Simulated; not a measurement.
# RbAlCd2B2: what a guessed cell relaxes into

The task: take a trial cell of RbAlCd2B2 to zero force and stress.

Method: DFT PBE, scalar-relativistic, plane waves, PAW.

**1. The structure to begin with**

The structure is tetragonal, space group P4/mmm (No. 123). Conventional cell: a = 4.398 Å, b = 4.398 Å, c = 5.660 Å, α = 90.00°, β = 90.00°, γ = 90.00°. Rb (site symmetry 4/mmm) is surrounded by 2 Al at 2.83 Å. Around Al (site symmetry 4/mmm) lie 4 Cd at 2.20 Å. Cd (site symmetry mmm) has 2 Al at 2.20 Å and 4 B at 2.70 Å as nearest neighbours. B (site symmetry 4mm) has 1 B at 2.52 Å and 4 Cd at 2.70 Å as nearest neighbours.

Structure file:

```xyz
6
Lattice="4.3985 0.0000 0.0000 0.0000 4.3985 0.0000 0.0000 0.0000 5.6600" Properties=species:S:1:pos:R:3 pbc="T T T"
Rb    0.0000    0.0000    2.8300
Al    0.0000    0.0000    0.0000
Cd    2.1992    0.0000    0.0000
Cd    0.0000    2.1992    0.0000
B     2.1992    2.1992    4.0886
B     2.1992    2.1992    1.5713
```

Recipe of the guess: species swapped into a database cell of PrSi2Mo2C (P4/mmm, No. 123), with Rb on the Pr sites, B on the Si sites, Cd on the Mo sites and Al on the C sites. Its size is a rough estimate.

**2. The guess as it stands, on a coarse mesh**

Contents of input.yaml:

```yaml
crystal:
  lattice:
    - [4.39849512, 0.0, 0.0]
    - [0.0, 4.39849512, 0.0]
    - [0.0, 0.0, 5.65996095]
  atoms:
    - { symbol: Rb, position: [0.0, 0.0, 0.5] }
    - { symbol: Al, position: [0.0, 0.0, 0.0] }
    - { symbol: Cd, position: [0.5, 0.0, 0.0] }
    - { symbol: Cd, position: [0.0, 0.5, 0.0] }
    - { symbol: B, position: [0.5, 0.5, 0.72237599] }
    - { symbol: B, position: [0.5, 0.5, 0.27762401] }
basis:
  ecutwfc: 420
kpoints:
  mp_grid: { grid: [4, 4, 4] }
hamiltonian:
  xc: pbe
scf:
  occupations: { method: gaussian, width: 0.1 }
  lower_state_search: "off"
output:
  forces: true
  stress: true
  eigenvalues: true
```

Launch:

```
dft run input.yaml --threads 1 --pin off --max-ram 2048MiB --backend cpu --events-out ev --progress --plain --runs-dir out
```

Standard output, shortened:

```text
[...]
SCF converged after 7 iterations
Free energy (F): -20614.146741 eV
[...]
E sigma→0 (E₀):  -20614.136814 eV
Entropy (-TS):   -0.019854 eV (-3.309 meV/atom)
Fermi energy:    10.180824 eV
[...]
--- Forces (eV/Å), atoms counted from 1 ---
  atom   1  Rb     0.00000000     0.00000000     0.00000000
  atom   2  Al     0.00000000     0.00000000     0.00000000
  atom   3  Cd    -0.00000000     0.00000000     0.00000000
  atom   4  Cd     0.00000000     0.00000000     0.00000000
  atom   5  B      0.00000000     0.00000000    -0.79302099
  atom   6  B      0.00000000     0.00000000     0.79302099
[...]
--- Stress (GPa, compression-positive) ---
       29.975842       0.000000       0.000000
        0.000000      29.975842       0.000000
        0.000000       0.000000       6.277569
  P = ⅓ Tr σ = 22.0764 GPa (220.764 kbar)
--- Band table (eV; the first three rows and the last of 18) ---
[...]
```

It took 1.3 s on 1 thread of AMD EPYC 9R45 (Zen 5), shared host; peak memory 0.44 GiB.

Read-out: pressure 22.1 GPa, largest force 0.79 eV/Å, gap on this mesh none (metal). A cheap, loose relaxation comes first.

**3. A loose first relaxation**

Changes to input.yaml since step 2:

```diff
@@ -25 +25,6 @@
   eigenvalues: true
+relax:
+  adjacent_minimum: "off"
+  f_tol: 0.04
+  max_steps: 70
+  cell: { stress_tol: 0.4 }
```

Launch:

```
dft run input.yaml --threads 1 --pin off --max-ram 2048MiB --backend cpu --events-out ev --progress --plain --runs-dir out
```

Standard output:

```text
Warning: RAYON_NUM_THREADS=1 ignored (pool sized by the plan → 1); use --threads N
Engine: dft, x86_64-unknown-linux-gnu
Pseudopotentials: kind: paw
Pseudopotential: Rb, paw, valence charge 9, recommended cutoff 420 eV (normal), Rb.paw
Pseudopotential: Al, paw, valence charge 3, recommended cutoff 420 eV (normal), Al.paw
Pseudopotential: Cd, paw, valence charge 20, recommended cutoff 420 eV (normal), Cd.paw
Pseudopotential: B, paw, valence charge 3, recommended cutoff 420 eV (normal), B.paw
Functional definition: PBE
  parameter kappa = 0.804
  parameter beta = 0.06672455060314922
  exchange = pbe_x(kappa = kappa, mu = beta*pi^2/3)
  correlation = pbe_c(beta = beta)
Crystal: 6 atoms, lattice volume = 109.502 Å³
Basis set: ecut = 420 eV, 2131 PW (Γ), exchange–correlation on 60×60×80 points (8 copies of the dense FFT grid, shifted against one another)
Bands: 35, of which v1, the nominal top of the filled ones, is band 29 counted from 1 (28 counted from 0)
Symmetry: 16 space group operations
Space group: P4/mmm (ITA 123), of the structure as read, at distance tolerance 4.8e-5 Å
k-points: 18 of 64
Non-local potential: Rb, projectors of the file, l = 0: 3, l = 1: 2, l = 2: 2
Non-local potential: Al, projectors of the file, l = 0: 2, l = 1: 2, l = 2: 1
Non-local potential: Cd, projectors of the file, l = 0: 3, l = 1: 2, l = 2: 2, l = 3: 1
Non-local potential: B, projectors of the file, l = 0: 2, l = 1: 2, l = 2: 1
PAW form: soft (Blöchl's): semilocal exchange-correlation on the pseudo side does not see the compensation charge
PAW one-centre angular grid: Rb, 110 points (default); XC on 64 Gauss nodes
PAW one-centre angular grid: Al, 110 points (default); XC on 64 Gauss nodes
PAW one-centre angular grid: Cd, 590 points (default); XC on 64 Gauss nodes
PAW one-centre angular grid: B, 110 points (default); XC on 64 Gauss nodes
Initial density: superposition of atomic densities (neutral atoms: chi_scale 0, normalization atom), corrected by the library's trained network
Initial wavefunctions: pseudopotential atomic-orbital guess
Functional: x = pbe(κ = 0.804, μ = 0.2195149727645171), c = pbe(β = 0.06672455060314922)
SCF iter   1: F=—  HF=-20614.172777 eV  |F-HF|=—  |Δ(HF+E_count)|=         —  Δρ=5.56e-3  dr2=1.15e-1  ethr=1.77e-3  ⟨swp⟩=7.0  Hψ=2701  notcnv=0
preconditioner: auto → LDOS  [metal: Δε(μ)=0.027 eV  Ē_g=10.307 eV  σ=0.100 eV  W_gap=0.15  n_scr=28 (ndim 8)  ℏωp=22.4 eV  f_vac=0.011  D(μ)=3.82/eV (n_scr^D=28)  β→1.0]
SCF iter   2: F=—  HF=-20614.147413 eV  |F-HF|=—  |Δ(HF+E_count)|=   2.54e-2  Δρ=3.20e-3  dr2=8.88e-3  ethr=1.99e-4  ⟨swp⟩=2.7  Hψ=1155  notcnv=0  defer=13
SCF iter   3: F=—  HF=-20614.147695 eV  |F-HF|=—  |Δ(HF+E_count)|=   2.82e-4  Δρ=1.50e-3  dr2=2.87e-3  ethr=1.53e-5  ⟨swp⟩=2.0  Hψ=1098  notcnv=0  defer=13
SCF iter   4: F=—  HF=-20614.147053 eV  |F-HF|=—  |Δ(HF+E_count)|=   6.42e-4  Δρ=5.11e-4  dr2=7.29e-4  ethr=4.95e-6  ⟨swp⟩=2.8  Hψ=1244  notcnv=0  defer=13
SCF iter   5: F=—  HF=-20614.146898 eV  |F-HF|=—  |Δ(HF+E_count)|=   1.55e-4  Δρ=1.17e-4  dr2=3.94e-5  ethr=1.26e-6  ⟨swp⟩=2.0  Hψ=696  notcnv=0  defer=13
SCF iter   6: F=—  HF=-20614.146741 eV  |F-HF|=—  |Δ(HF+E_count)|=   1.57e-4  Δρ=3.45e-5  dr2=2.46e-6  ethr=6.79e-8  ⟨swp⟩=2.0  Hψ=960  notcnv=0  defer=13
SCF iter   7: F=-20614.146741 eV  HF=-20614.146741 eV  |F-HF|=2.22e-8  |Δ(HF+E_count)|=   2.70e-7  Δρ=6.28e-6  dr2=8.39e-8  ethr=1.72e-10  ⟨swp⟩=9.1  Hψ=3177  notcnv=0
SCF 1 converged in 7 iterations: F = -20614.146741 eV  dr2 = 8.39e-8
relax step   1: F+E_penalty+E_count = -20614.14674120 eV  Δ(F+E_penalty+E_count) = +0.000e0 eV  max|allowed force component| = 7.930e-1 eV/Å  Δτ_max = 0.0000 Å  P = +22.076 GPa  Ω = 109.502 Å³  (7 SCF iters, dr2 threshold 1.00e-7 eV, accepted)
Crystal: 6 atoms, lattice volume = 122.012 Å³
Basis set: ecut = 420 eV, 2403 PW (Γ), exchange–correlation on 60×60×80 points (8 copies of the dense FFT grid, shifted against one another)
Initial density: handed on by an earlier stage of this run
Initial wavefunctions: those handed on with the density
iter 1 solved again at ethr=5.70e-4 eV; its pass at ethr=3.10e-3 eV (dr2=3.31e-1 eV) is discarded
SCF iter   1: F=—  HF=-20615.875677 eV  |F-HF|=—  |Δ(HF+E_count)|=         —  Δρ=1.11e-2  dr2=3.35e-1  ethr=5.70e-4  ⟨swp⟩=1.0  Hψ=3346  notcnv=0
preconditioner: auto → LDOS  [metal: Δε(μ)=0.085 eV  Ē_g=10.042 eV  σ=0.100 eV  W_gap=0.40  n_scr=28 (ndim 8)  ℏωp=21.3 eV  f_vac=0.016  D(μ)=2.57/eV (n_scr^D=18)  β→1.0]
SCF iter   2: F=—  HF=-20615.821770 eV  |F-HF|=—  |Δ(HF+E_count)|=   5.39e-2  Δρ=1.03e-2  dr2=1.06e-1  ethr=5.70e-4  ⟨swp⟩=2.5  Hψ=1057  notcnv=0
SCF iter   3: F=—  HF=-20615.794930 eV  |F-HF|=—  |Δ(HF+E_count)|=   2.68e-2  Δρ=2.79e-3  dr2=8.84e-3  ethr=1.82e-4  ⟨swp⟩=2.0  Hψ=1338  notcnv=0  defer=12
SCF iter   4: F=—  HF=-20615.792332 eV  |F-HF|=—  |Δ(HF+E_count)|=   2.60e-3  Δρ=3.31e-4  dr2=2.45e-4  ethr=1.52e-5  ⟨swp⟩=2.4  Hψ=1073  notcnv=0  defer=12
SCF iter   5: F=—  HF=-20615.792507 eV  |F-HF|=—  |Δ(HF+E_count)|=   1.75e-4  Δρ=6.83e-5  dr2=6.16e-6  ethr=4.23e-7  ⟨swp⟩=2.2  Hψ=758  notcnv=0  defer=12
SCF iter   6: F=-20615.792511 eV  HF=-20615.792511 eV  |F-HF|=9.11e-9  |Δ(HF+E_count)|=   3.34e-6  Δρ=1.27e-5  dr2=3.39e-7  ethr=1.03e-9  ⟨swp⟩=9.2  Hψ=2996  notcnv=0
SCF 2 converged in 6 iterations: F = -20615.792511 eV  dr2 = 3.39e-7
relax step   2: F+E_penalty+E_count = -20615.79251064 eV  Δ(F+E_penalty+E_count) = -1.646e0 eV  max|allowed force component| = 9.622e-1 eV/Å  Δτ_max = 0.0569 Å  P = +10.913 GPa  Ω = 122.012 Å³  energy of the carried Pulay correction = -4.936e-3 eV  (6 SCF iters, dr2 threshold 6.00e-7 eV, accepted)
Crystal: 6 atoms, lattice volume = 132.245 Å³
Basis set: ecut = 420 eV, 2567 PW (Γ), exchange–correlation on 60×60×80 points (8 copies of the dense FFT grid, shifted against one another)
iter 1 solved again at ethr=2.74e-4 eV; its pass at ethr=3.10e-3 eV (dr2=1.59e-1 eV) is discarded
SCF iter   1: F=—  HF=-20617.074561 eV  |F-HF|=—  |Δ(HF+E_count)|=         —  Δρ=9.70e-3  dr2=1.61e-1  ethr=2.74e-4  ⟨swp⟩=1.0  Hψ=3416  notcnv=0
preconditioner: auto → LDOS  [metal: Δε(μ)=0.024 eV  Ē_g=9.633 eV  σ=0.100 eV  W_gap=0.14  n_scr=28 (ndim 8)  ℏωp=20.4 eV  f_vac=0.012  D(μ)=3.09/eV (n_scr^D=18)  β→1.0]
SCF iter   2: F=—  HF=-20617.057685 eV  |F-HF|=—  |Δ(HF+E_count)|=   1.69e-2  Δρ=8.85e-3  dr2=7.87e-2  ethr=2.74e-4  ⟨swp⟩=2.2  Hψ=1231  notcnv=0
SCF iter   3: F=—  HF=-20617.037799 eV  |F-HF|=—  |Δ(HF+E_count)|=   1.99e-2  Δρ=2.83e-3  dr2=8.39e-3  ethr=1.36e-4  ⟨swp⟩=2.0  Hψ=1279  notcnv=0  defer=5
SCF iter   4: F=—  HF=-20617.035435 eV  |F-HF|=—  |Δ(HF+E_count)|=   2.36e-3  Δρ=5.50e-4  dr2=2.89e-4  ethr=1.45e-5  ⟨swp⟩=2.6  Hψ=1175  notcnv=0  defer=5
SCF iter   5: F=—  HF=-20617.036275 eV  |F-HF|=—  |Δ(HF+E_count)|=   8.41e-4  Δρ=6.13e-5  dr2=5.64e-6  ethr=4.98e-7  ⟨swp⟩=2.1  Hψ=921  notcnv=0  defer=5
SCF iter   6: F=-20617.036276 eV  HF=-20617.036276 eV  |F-HF|=8.05e-8  |Δ(HF+E_count)|=   8.89e-7  Δρ=1.10e-5  dr2=1.70e-7  ethr=1.03e-9  ⟨swp⟩=8.4  Hψ=2923  notcnv=0
SCF 3 converged in 6 iterations: F = -20617.036276 eV  dr2 = 1.70e-7
relax step   3: F+E_penalty+E_count = -20617.03627641 eV  Δ(F+E_penalty+E_count) = -1.244e0 eV  max|allowed force component| = 1.970e0 eV/Å  Δτ_max = 0.1952 Å  P = +4.412 GPa  Ω = 132.245 Å³  energy of the carried Pulay correction = -8.597e-3 eV  (6 SCF iters, dr2 threshold 6.00e-7 eV, accepted)
[... from here on, the SCF cycles and remarks between the steps are left out ...]
relax step   4: F+E_penalty+E_count = -20617.90906624 eV  Δ(F+E_penalty+E_count) = -8.728e-1 eV  max|allowed force component| = 1.835e-1 eV/Å  Δτ_max = 0.1962 Å  P = +3.789 GPa  Ω = 137.242 Å³  energy of the carried Pulay correction = -1.028e-2 eV  (8 SCF iters, dr2 threshold 6.00e-7 eV, accepted)
relax step   5: F+E_penalty+E_count = -20618.04293850 eV  Δ(F+E_penalty+E_count) = -1.339e-1 eV  max|allowed force component| = 1.430e-1 eV/Å  Δτ_max = 0.0183 Å  P = -0.791 GPa  Ω = 153.080 Å³  energy of the carried Pulay correction = -1.518e-2 eV  (7 SCF iters, dr2 threshold 6.00e-7 eV, accepted)
relax step   6: F+E_penalty+E_count = -20618.04750598 eV  Δ(F+E_penalty+E_count) = -4.567e-3 eV  max|allowed force component| = 7.941e-1 eV/Å  Δτ_max = 0.0279 Å  P = +0.524 GPa  Ω = 150.499 Å³  energy of the carried Pulay correction = -1.442e-2 eV  (7 SCF iters, dr2 threshold 6.00e-7 eV, accepted)
relax step   7: F+E_penalty+E_count = -20618.05773431 eV  Δ(F+E_penalty+E_count) = -1.023e-2 eV  max|allowed force component| = 6.244e-1 eV/Å  Δτ_max = 0.0015 Å  P = +0.317 GPa  Ω = 151.531 Å³  energy of the carried Pulay correction = -1.473e-2 eV  (6 SCF iters, dr2 threshold 6.00e-7 eV, accepted)
relax step   8: F+E_penalty+E_count = -20618.07022076 eV  Δ(F+E_penalty+E_count) = -1.249e-2 eV  max|allowed force component| = 1.043e-2 eV/Å  Δτ_max = 0.0106 Å  P = -0.005 GPa  Ω = 152.184 Å³  energy of the carried Pulay correction = -1.492e-2 eV  (6 SCF iters, dr2 threshold 6.00e-7 eV, accepted)
relax step   9: F+E_penalty+E_count = -20618.14814350 eV  Δ(F+E_penalty+E_count) = -7.792e-2 eV  max|allowed force component| = 2.182e-2 eV/Å  Δτ_max = 0.0000 Å  P = +0.745 GPa  Ω = 152.184 Å³  stress off target by 9.80e-1 GPa  SCF on the basis re-selected at this cell (its energy is not comparable with the rows above)  (6 SCF iters)
relax step  10: F+E_penalty+E_count = -20618.15682102 eV  Δ(F+E_penalty+E_count) = -8.678e-3 eV  max|allowed force component| = 1.823e-3 eV/Å  Δτ_max = 0.0055 Å  P = +0.193 GPa  Ω = 155.398 Å³  energy of the carried Pulay correction = -1.016e-3 eV  (6 SCF iters, dr2 threshold 6.00e-7 eV, accepted)
Basis set: ecut = 420 eV, 3061 PW (Γ), exchange–correlation on 72×72×90 points (8 copies of the dense FFT grid, shifted against one another)
iter 1 solved again at ethr=1.37e-6 eV; its pass at ethr=3.10e-3 eV (dr2=7.95e-4 eV) is discarded
SCF iter   1: F=—  HF=-20618.157721 eV  |F-HF|=—  |Δ(HF+E_count)|=         —  Δρ=3.50e-5  dr2=3.92e-7  ethr=1.37e-6  ⟨swp⟩=3.1  Hψ=4139  notcnv=0
eigensolver tolerance schedule: the retry pair's looser diagonalisation over-reported the residual by 2028.96 of it (diagonalisation noise at 8.81 of the residual, at the tolerance the schedule requests for it); recorded, not acted on — ethr = c·dr2/N_el stays at c = 1.0e-1
preconditioner: auto → LDOS  [metal: Δε(μ)=0.070 eV  Ē_g=9.260 eV  σ=0.100 eV  W_gap=0.37  n_scr=28 (ndim 8)  ℏωp=18.8 eV  f_vac=0.016  D(μ)=3.61/eV (n_scr^D=26)  β→1.0]
SCF iter   2: F=—  HF=-20618.157755 eV  |F-HF|=—  |Δ(HF+E_count)|=   3.42e-5  Δρ=2.05e-5  dr2=4.61e-7  ethr=6.76e-10  ⟨swp⟩=3.4  Hψ=1453  notcnv=0
SCF iter   3: F=—  HF=-20618.157755 eV  |F-HF|=—  |Δ(HF+E_count)|=   1.67e-7  Δρ=5.69e-6  dr2=3.02e-8  ethr=6.76e-10  ⟨swp⟩=2.0  Hψ=1124  notcnv=0
SCF iter   4: F=-20618.157755 eV  HF=-20618.157755 eV  |F-HF|=2.69e-10  |Δ(HF+E_count)|=   2.10e-9  Δρ=6.65e-7  dr2=4.64e-10  ethr=6.62e-12  ⟨swp⟩=5.4  Hψ=3015  notcnv=0
SCF 11 converged in 4 iterations: F = -20618.157755 eV  dr2 = 4.64e-10
relax step  11: F+E_penalty+E_count = -20618.15775512 eV  Δ(F+E_penalty+E_count) = -9.341e-4 eV  max|allowed force component| = 1.724e-3 eV/Å  Δτ_max = 0.0000 Å  P = +0.190 GPa  Ω = 155.398 Å³  stress off target by 2.58e-1 GPa  SCF on the basis re-selected at this cell (its energy is not comparable with the rows above)  (4 SCF iters)
basis re-selected at this cell: Δ(F+E_penalty+E_count) = -9.341e-4 eV, ΔP = -0.003 GPa vs the last step (what re-selecting the basis moved, of the pressure what is left beyond the Pulay correction that the steps carried, after the strain that the cell walked since its last selection, with what the two solves' SCF thresholds leave and, on support functions, any second-order correction that the steps lacked; it is no measure of the basis error at this ecutwfc). The dense FFT grid was sized anew with the basis: this SCF ran on 36×36×45 points, the steps before it on 36×36×40, so part of this shift can come from that change (see relax.cell in the input reference). This SCF's stress stands 2.58e-1 GPa from its target on what of the cell is left free (relax.cell.stress_tol is 4.00e-1 GPa) and its largest allowed force component is 1.72e-3 eV/Å (relax.f_tol is 4.00e-2 eV/Å): within both
SCF converged after 4 iterations
Free energy (F): -20618.157755 eV
Harris-Foulkes:  -20618.157755 eV  (|F-HF|=2.69e-10)
Internal energy: -20618.139712 eV  (E = F + TS)
E sigma→0 (E₀):  -20618.148733 eV
Entropy (-TS):   -0.018043 eV (-3.007 meV/atom)
Fermi energy:    5.758108 eV
--- Per-component energies (eV) ---
  E_band       = -1173.132727
  E_kinetic    = 1300.362631
  E_local      = -9538.401817  (includes V_loc(G=0)·N_el)
  E_nonlocal   = 276.706394
  E_hartree    = 4292.278513
  E_xc         = -579.558253
  E_vxc        = -673.983247  (∫ρ·V_xc dr)
  E_paw        = -11406.402533  (= ΣΔE_a)
  E_vpaw       = -1122.374393  (= ΣTr[D̂ρ^β])
  E_aug_tail   = 0.000021  (compensation charges beyond the density's cutoff)
  E_ewald      = -4963.124668
  E_smearing   = -0.018043  (= −TS)
  E_closure    = -0.000000  (closes the sum)
  Σ components = -20618.157755   (vs F -20618.157755, Δ=0.00e0)
--- Forces (eV/Å), atoms counted from 1 ---
  atom   1  Rb    -0.00000000     0.00000000     0.00000000
  atom   2  Al     0.00000000     0.00000000     0.00000000
  atom   3  Cd     0.00000000     0.00000000    -0.00000000
  atom   4  Cd     0.00000000     0.00000000     0.00000000
  atom   5  B      0.00000000     0.00000000     0.00172386
  atom   6  B     -0.00000000     0.00000000    -0.00172386
  max |Σ_I F_I| component: 2.17e-19 eV/Å
--- Stress (GPa, compression-positive) ---
        0.257895       0.000000      -0.000000
        0.000000       0.257895      -0.000000
       -0.000000      -0.000000       0.055280
  P = ⅓ Tr σ = 0.1904 GPa (1.904 kbar)
--- Band table (eV; the first three rows and the last of 18) ---
  k-point 0: bands = ["-96.7956", "-96.7954", "-57.9196", "-57.9196", "-57.8343", "-57.8340", "-57.7811", "-57.7811", "-21.2888", "-5.8415", "-5.2941", "-5.2941", "-3.7370", "-2.9702", "-2.8331", "-2.7781", "-2.7781", "-2.6300", "-2.4891", "-2.4891", "-2.4307", "-2.3950", "-1.9203", "0.0090", "3.2158", "4.4660", "4.4660", "5.2990", "5.6010", "6.2442", "6.2442", "7.2237", "9.1610", "9.1610", "9.3118"]
  k-point 1: bands = ["-96.7956", "-96.7954", "-57.9196", "-57.9196", "-57.8343", "-57.8340", "-57.7811", "-57.7811", "-21.2885", "-5.9117", "-5.2964", "-5.2964", "-3.6647", "-2.9700", "-2.8328", "-2.7693", "-2.7693", "-2.6267", "-2.4903", "-2.4903", "-2.4290", "-2.3950", "-1.7882", "-0.1310", "3.4442", "4.5076", "4.5076", "5.4014", "5.4339", "6.0062", "6.0062", "6.6779", "9.1478", "9.4577", "9.4577"]
  k-point 2: bands = ["-96.7956", "-96.7954", "-57.9196", "-57.9196", "-57.8343", "-57.8340", "-57.7811", "-57.7811", "-21.2882", "-5.9766", "-5.2986", "-5.2986", "-3.6000", "-2.9699", "-2.8324", "-2.7606", "-2.7606", "-2.6234", "-2.4915", "-2.4915", "-2.4273", "-2.3950", "-1.6291", "-0.2964", "4.2211", "4.3120", "4.5526", "4.5526", "5.5223", "5.8071", "5.8071", "6.8957", "8.5147", "9.3636", "9.5240"]
  k-point 17: bands = ["-96.7955", "-96.7955", "-57.9212", "-57.9183", "-57.8342", "-57.8342", "-57.7825", "-57.7798", "-21.2857", "-5.8994", "-5.3429", "-5.3429", "-3.1583", "-3.1583", "-2.8976", "-2.6955", "-2.6955", "-2.6875", "-2.6529", "-2.4625", "-2.4625", "-2.4284", "-1.3744", "0.9099", "2.3994", "2.3994", "2.7124", "4.9074", "4.9074", "6.3233", "6.3335", "8.7868", "9.8205", "9.8205", "10.3518"]
--- Relaxed structure (9 steps of the walk, 9 accepted, 2 SCFs on fresh bases) ---
  F+E_penalty+E_count = -20618.15775512 eV   max|allowed force component| = 1.724e-3 eV/Å   (the final SCF, on the basis selected at the relaxed cell)
  cell:  # Å, volume = 155.3980 Å³
    - [5.084656978329219, 6.3080082384127645e-34, 0.0]
    - [6.3080082384127645e-34, 5.084656978329219, 0.0]
    - [0.0, 0.0, 6.010657674836586]
  atoms:
    - { symbol: Rb, position: [-4.578157152186709e-35, -7.37607822620368e-37, 0.5000000000000001] }
    - { symbol: Al, position: [5.701316503345838e-37, 1.0796868128211181e-36, 0.0] }
    - { symbol: Cd, position: [0.49999999999999994, -1.849364540772829e-36, 0.0] }
    - { symbol: Cd, position: [1.139693169018833e-34, 0.49999999999999994, 0.0] }
    - { symbol: B, position: [0.49999999999999994, 0.49999999999999994, 0.6356677758527063] }
    - { symbol: B, position: [0.49999999999999994, 0.49999999999999994, 0.36433222414729366] }
```

It took 17 s on 1 thread of AMD EPYC 9R45 (Zen 5), shared host; peak memory 0.5 GiB.

Relaxation path:

```
step  E - E(step 1) (eV/cell)  largest force component (eV/Å)  pressure (GPa)  volume (Å³)
   1                   0.0000                          0.7930           22.08       109.50
   2                  -1.6458                          0.9622           10.91       122.01
   3                  -2.8895                          1.9704            4.41       132.25
   4                  -3.7623                          0.1835            3.79       137.24
   5                  -3.8962                          0.1430           -0.79       153.08
   6                  -3.9008                          0.7941            0.52       150.50
   7                  -3.9110                          0.6244            0.32       151.53
   8                  -3.9235                          0.0104            0.00       152.18
   9                  -4.0014                          0.0218            0.75       152.18
  10                  -4.0101                          0.0018            0.19       155.40
  11                  -4.0110                          0.0017            0.19       155.40
```

Step 1 is the start. Steps 9, 11 each repeat the geometry before them on a plane-wave basis chosen anew, so the energy can jump there without any move.

|  | before | after | change |
| --- | --- | --- | --- |
| a (Å) | 4.398 | 5.085 | +15.6 % |
| b (Å) | 4.398 | 5.085 | +15.6 % |
| c (Å) | 5.660 | 6.011 | +6.2 % |
| volume (Å³/atom) | 18.25 | 25.90 | +41.9 % |
| shortest distance (Å) | 2.199 | 1.631 | -25.8 % |
| space group (0.01 Å) | P4/mmm | P4/mmm | same |

The run keeps the 16 symmetry operations of the start, so it could not have lowered the symmetry.

(Part 1 of 2 ends here.)
